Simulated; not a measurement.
# CH3ClF2Si: a spread of methods and bases, part 2 of 2

Gaussian basis; the settings change from run to run. Earlier steps stand in the parts before.

### 7 B2PLYP/cc-pVTZ

Options: the search for lower states set to full.

in.yaml reads:

```yaml
crystal:
  periodic: [false, false, false]
  atoms:
    - {symbol: C, position_ang: [-0.808527, -0.299042, 0.512232]}
    - {symbol: Si, position_ang: [0.690598, 0.151390, -0.439162]}
    - {symbol: F, position_ang: [1.986962, -0.472288, 0.219057]}
    - {symbol: F, position_ang: [0.616165, -0.415564, -1.914223]}
    - {symbol: Cl, position_ang: [0.963118, 2.158495, -0.560944]}
    - {symbol: H, position_ang: [-0.917118, -1.385377, 0.549758]}
    - {symbol: H, position_ang: [-0.740189, 0.080447, 1.533393]}
    - {symbol: H, position_ang: [-1.698810, 0.124839, 0.044089]}
basis:
  gaussian: {orbitals: cc-pVTZ}
hamiltonian: {xc: {name: B2PLYP}}
scf: {lower_state_search: full}
output: {forces: true}
```

The run is started by

```console
$ dft run in.yaml --threads 4 --pin off --events-out ev --progress --plain --max-ram 10444MiB
```

Output (excerpt; [...] marks lines left out):

```text
Functional definition: B2PLYP
  name "B2PLYP"
  cite "Grimme, J. Chem. Phys. 124, 034108 (2006) doi:10.1063/1.2148954"
  cite "Becke, Phys. Rev. A 38, 3098 (1988) doi:10.1103/PhysRevA.38.3098"
  cite "Lee, Yang & Parr, Phys. Rev. B 37, 785 (1988) doi:10.1103/PhysRevB.37.785"
[...]
1177 factors; integrals over basis functions are off by at most 1.2e-3 eV
[...]
mean field -26909.96547604 eV, -988.9229910147 hartree, gradient 4.8e-6 eV, S^2 0.000000; 0 other end points of the search recorded, 0 dependent functions left out
13 core orbitals not correlated: weight in the atoms' cores, before any rotation towards them, 1.000 or more for the frozen orbitals, at most 0.000 for the correlated occupied ones
reference -26909.96562816 eV, -988.9229966051 hartree; 16, 16 occupied and 171, 171 virtual orbitals, 1177 factors
second order -31.76353990 eV of doubles, -0.00000000 eV of singles
[...]
Total energy: -26918.54178394 eV, -989.2381645167 hartree
Atom 0 at    -0.808527    -0.299042     0.512232 Å, force    -0.209392    -0.059190     0.133039 eV/Å
Atom 1 at     0.690598     0.151390    -0.439162 Å, force    -0.199025     0.057003     0.129429 eV/Å
Atom 2 at     1.986962    -0.472288     0.219057 Å, force     0.347955    -0.168838     0.178412 eV/Å
Atom 3 at     0.616165    -0.415564    -1.914223 Å, force    -0.021797    -0.153358    -0.396779 eV/Å
Atom 4 at     0.963118     2.158495    -0.560944 Å, force     0.043616     0.315527    -0.019432 eV/Å
Atom 5 at    -0.917118    -1.385377     0.549758 Å, force    -0.005504     0.109032     0.007053 eV/Å
Atom 6 at    -0.740189     0.080447     1.533393 Å, force    -0.028344    -0.047550    -0.094102 eV/Å
Atom 7 at    -1.698810     0.124839     0.044089 Å, force     0.072490    -0.052627     0.062379 eV/Å
Dipole moment:    -0.379001    -0.081460     0.241381 e Å
```

It took 5.5 s on 4 threads of Intel Xeon Platinum 8488C, shared host; peak memory 0.64 GiB.

Largest force 0.426 eV/Å, dipole 2.19 D.

### 8 revPBE0/STO-3G

Changes to in.yaml since step 7:

```diff
@@ -12,5 +12,4 @@
 basis:
-  gaussian: {orbitals: cc-pVTZ}
-hamiltonian: {xc: {name: B2PLYP}}
-scf: {lower_state_search: full}
+  gaussian: {orbitals: STO-3G}
+hamiltonian: {xc: {name: revPBE0}}
 output: {forces: true}
```

The command is unchanged.

Output (excerpt; [...] marks lines left out):

```text
Functional definition: revPBE0
  name "revPBE0"
  cite "Zhang & Yang, Phys. Rev. Lett. 80, 890 (1998) doi:10.1103/PhysRevLett.80.890"
  cite "Adamo & Barone, J. Chem. Phys. 110, 6158 (1999) doi:10.1063/1.478522"
  cite "Perdew, Burke & Ernzerhof, Phys. Rev. Lett. 77, 3865 (1996) doi:10.1103/PhysRevLett.77.3865"
[...]
446 factors; integrals over basis functions are off by at most 1.9e-5 eV
[...]
mean field -26599.36986265 eV, -977.5088127519 hartree, gradient 1.8e-5 eV, S^2 0.000000; 0 other end points of the search recorded, 0 dependent functions left out
[...]
reference -26599.36988028 eV, -977.5088133997 hartree; 29, 29 occupied and 7, 7 virtual orbitals, 446 factors
Total energy: -26599.36988028 eV, -977.5088133997 hartree
Atom 0 at    -0.808527    -0.299042     0.512232 Å, force    -0.461977     0.099550     0.299771 eV/Å
Atom 1 at     0.690598     0.151390    -0.439162 Å, force    -0.727116    -0.791818     0.446099 eV/Å
Atom 2 at     1.986962    -0.472288     0.219057 Å, force     1.506787    -0.692941     0.766780 eV/Å
Atom 3 at     0.616165    -0.415564    -1.914223 Å, force    -0.087418    -0.627003    -1.714042 eV/Å
Atom 4 at     0.963118     2.158495    -0.560944 Å, force     0.159209     2.131101    -0.045551 eV/Å
Atom 5 at    -0.917118    -1.385377     0.549758 Å, force    -0.079098    -0.108820     0.047722 eV/Å
Atom 6 at    -0.740189     0.080447     1.533393 Å, force    -0.119559    -0.006622     0.154909 eV/Å
Atom 7 at    -1.698810     0.124839     0.044089 Å, force    -0.190828    -0.003447     0.044312 eV/Å
Dipole moment:    -0.250094    -0.471109     0.148191 e Å
```

Wall time 0.35 s (4 threads of Intel Xeon Platinum 8488C, shared host).

Largest force 2.138 eV/Å, dipole 2.66 D.

### 9 RPA/def2-SVPD

Changes to in.yaml since step 8:

```diff
@@ -12,4 +12,4 @@
 basis:
-  gaussian: {orbitals: STO-3G}
-hamiltonian: {xc: {name: revPBE0}}
-output: {forces: true}
+  gaussian: {orbitals: def2-SVPD}
+hamiltonian: {xc: {name: HSE06}}
+correlation: {method: rpa}
```

The command is unchanged.

Output (excerpt; [...] marks lines left out):

```text
Functional definition: HSE06
  name "HSE06"
  cite "Heyd, Scuseria & Ernzerhof, J. Chem. Phys. 118, 8207 (2003) doi:10.1063/1.1564060"
  cite "Krukau, Vydrov, Izmaylov & Scuseria, J. Chem. Phys. 125, 224106 (2006) doi:10.1063/1.2404663"
  cite "Heyd & Scuseria, J. Chem. Phys. 120, 7274 (2004) doi:10.1063/1.1668634"
  cite "Ernzerhof & Perdew, J. Chem. Phys. 109, 3313 (1998) doi:10.1063/1.476928"
  cite "Perdew, Burke & Ernzerhof, Phys. Rev. Lett. 77, 3865 (1996) doi:10.1103/PhysRevLett.77.3865"
  parent pbe
[...]
  # The whole range is PBE's own exchange, as in plane waves. The composition of these papers is wPBEh.
[...]
1356 factors; integrals over basis functions are off by at most 1.3e-3 eV
141 factors; integrals over basis functions are off by at most 6.4e-7 eV
[...]
mean field -26899.91332699 eV, -988.5535813509 hartree, gradient 5.0e-6 eV, S^2 0.000000; 0 other end points of the search recorded, 0 dependent functions left out
13 core orbitals not correlated: weight in the atoms' cores, before any rotation towards them, 1.000 or more for the frozen orbitals, at most 0.000 for the correlated occupied ones
reference -26849.42531341 eV, -986.6981810737 hartree; 16, 16 occupied and 112, 112 virtual orbitals, 1356 factors
Total energy: -26879.73207645 eV, -987.8119340726 hartree
```

Run time: 2.1 s. Hardware: 4 threads of Intel Xeon Platinum 8488C, shared host.

### 10 BHLYP/aug-cc-pVTZ

This run has atoms shaken by 0.03 Å, D4 dispersion, relativity set to none, high accuracy, the search for lower states set to off.

in.yaml reads:

```yaml
crystal:
  periodic: [false, false, false]
  atoms:
    - {symbol: C, position_ang: [-0.852190, -0.332956, 0.485188]}
    - {symbol: Si, position_ang: [0.676119, 0.151009, -0.483949]}
    - {symbol: F, position_ang: [1.956428, -0.471558, 0.251231]}
    - {symbol: F, position_ang: [0.567883, -0.380499, -1.845334]}
    - {symbol: Cl, position_ang: [0.960980, 2.175052, -0.538910]}
    - {symbol: H, position_ang: [-0.940479, -1.373769, 0.532613]}
    - {symbol: H, position_ang: [-0.716869, 0.065149, 1.552952]}
    - {symbol: H, position_ang: [-1.717886, 0.148945, 0.138512]}
basis:
  gaussian: {orbitals: aug-cc-pVTZ}
hamiltonian: {xc: {name: BHLYP}, dispersion: d4, pseudopotentials: {relativity: none}}
accuracy: high
scf: {lower_state_search: off}
output: {forces: true}
```

Same command.

Output (excerpt; [...] marks lines left out):

```text
Functional definition: BHLYP
  name "BHLYP"
  cite "Becke, J. Chem. Phys. 98, 1372 (1993) doi:10.1063/1.464304"
  cite "Becke, Phys. Rev. A 38, 3098 (1988) doi:10.1103/PhysRevA.38.3098"
  cite "Lee, Yang & Parr, Phys. Rev. B 37, 785 (1988) doi:10.1103/PhysRevB.37.785"
[...]
4655 factors; integrals over basis functions are off by at most 3.6e-9 eV
[...]
mean field -26926.27055562 eV, -989.5221916374 hartree, gradient 9.2e-8 eV, S^2 0.000000; 0 other end points of the search recorded, 0 dependent functions left out
[...]
reference -26926.27058837 eV, -989.5221928408 hartree; 29, 29 occupied and 278, 278 virtual orbitals, 4655 factors
Total energy: -26926.50627090 eV, -989.5308540139 hartree
Atom 0 at    -0.852190    -0.332956     0.485188 Å, force     2.106013     2.139607     2.045735 eV/Å
Atom 1 at     0.676119     0.151009    -0.483949 Å, force    -0.075233     1.573989     6.218378 eV/Å
Atom 2 at     1.956428    -0.471558     0.251231 Å, force    -0.541108     0.276537    -0.568125 eV/Å
Atom 3 at     0.567883    -0.380499    -1.845334 Å, force    -0.041378    -1.975501    -5.364141 eV/Å
Atom 4 at     0.960980     2.175052    -0.538910 Å, force    -0.000314    -0.186068    -0.070294 eV/Å
Atom 5 at    -0.940479    -1.373769     0.532613 Å, force    -0.306883    -1.345238    -0.017744 eV/Å
Atom 6 at    -0.716869     0.065149     1.552952 Å, force    -0.104475    -0.757876    -1.575924 eV/Å
Atom 7 at    -1.717886     0.148945     0.138512 Å, force    -1.036622     0.274551    -0.667884 eV/Å
Dipole moment:    -0.368787    -0.109106     0.092788 e Å
Checks for a lower state left out: stability, starts, cluster_reference, orbital_swaps, neighbouring_geometries, increment
```

Run time: 20 s. Hardware: 4 threads of Intel Xeon Platinum 8488C, shared host; peak memory 2.8 GiB.

Largest force 6.415 eV/Å, dipole 1.90 D.

### 11 All runs side by side

```tsv
level	charge	multiplicity	geometry	functions	energy (eV)	time
SVWN5/aug-cc-pVDZ	0	1	relaxed	150	-26809.445	1.2 s
BLYP/6-31++G**	0	1	shaken	121	-26922.797	0.8 s
B97M-V/ANO-RCC-VTZP	1	2	relaxed	200	-26970.713	39 s
B2PLYP/aug-cc-pVTZ	0	1	relaxed	307	-26918.892	6.5 s
CAM-B3LYP/6-31G*	-1	2	shaken	89	-26919.476	1.9 s
B2PLYP/cc-pVTZ	0	1	relaxed	200	-26918.542	5.5 s
revPBE0/STO-3G	0	1	relaxed	36	-26599.370	0.35 s
RPA/def2-SVPD	0	1	relaxed	141	-26879.732	2.1 s
BHLYP/aug-cc-pVTZ	0	1	shaken	307	-26926.506	20 s
```

### 12 Results

The summary covers parts 1 to 2.

```
                                         quantity                      value
                                             runs                          9
                                         quickest     revPBE0/STO-3G, 0.35 s
                                          slowest  B97M-V/ANO-RCC-VTZP, 39 s
spread of total energies, same state and geometry                   319.5 eV
                  dipole, same state and geometry             2.19 to 2.66 D
```

In words: B97M-V/ANO-RCC-VTZP took 111 times as long as revPBE0/STO-3G. The jobs differ in tasks and options as well as level. The totals spread over 320 eV; they can't be compared across methods or bases. At the PBE0-D4/def2-TZVP geometry and in the same state, runs without warnings or point charges leave forces up to 2.14 eV/Å (revPBE0/STO-3G), against 6.4 eV/Å where the atoms were moved. At that geometry and state the dipole changes by 21 % between the lowest and highest value.
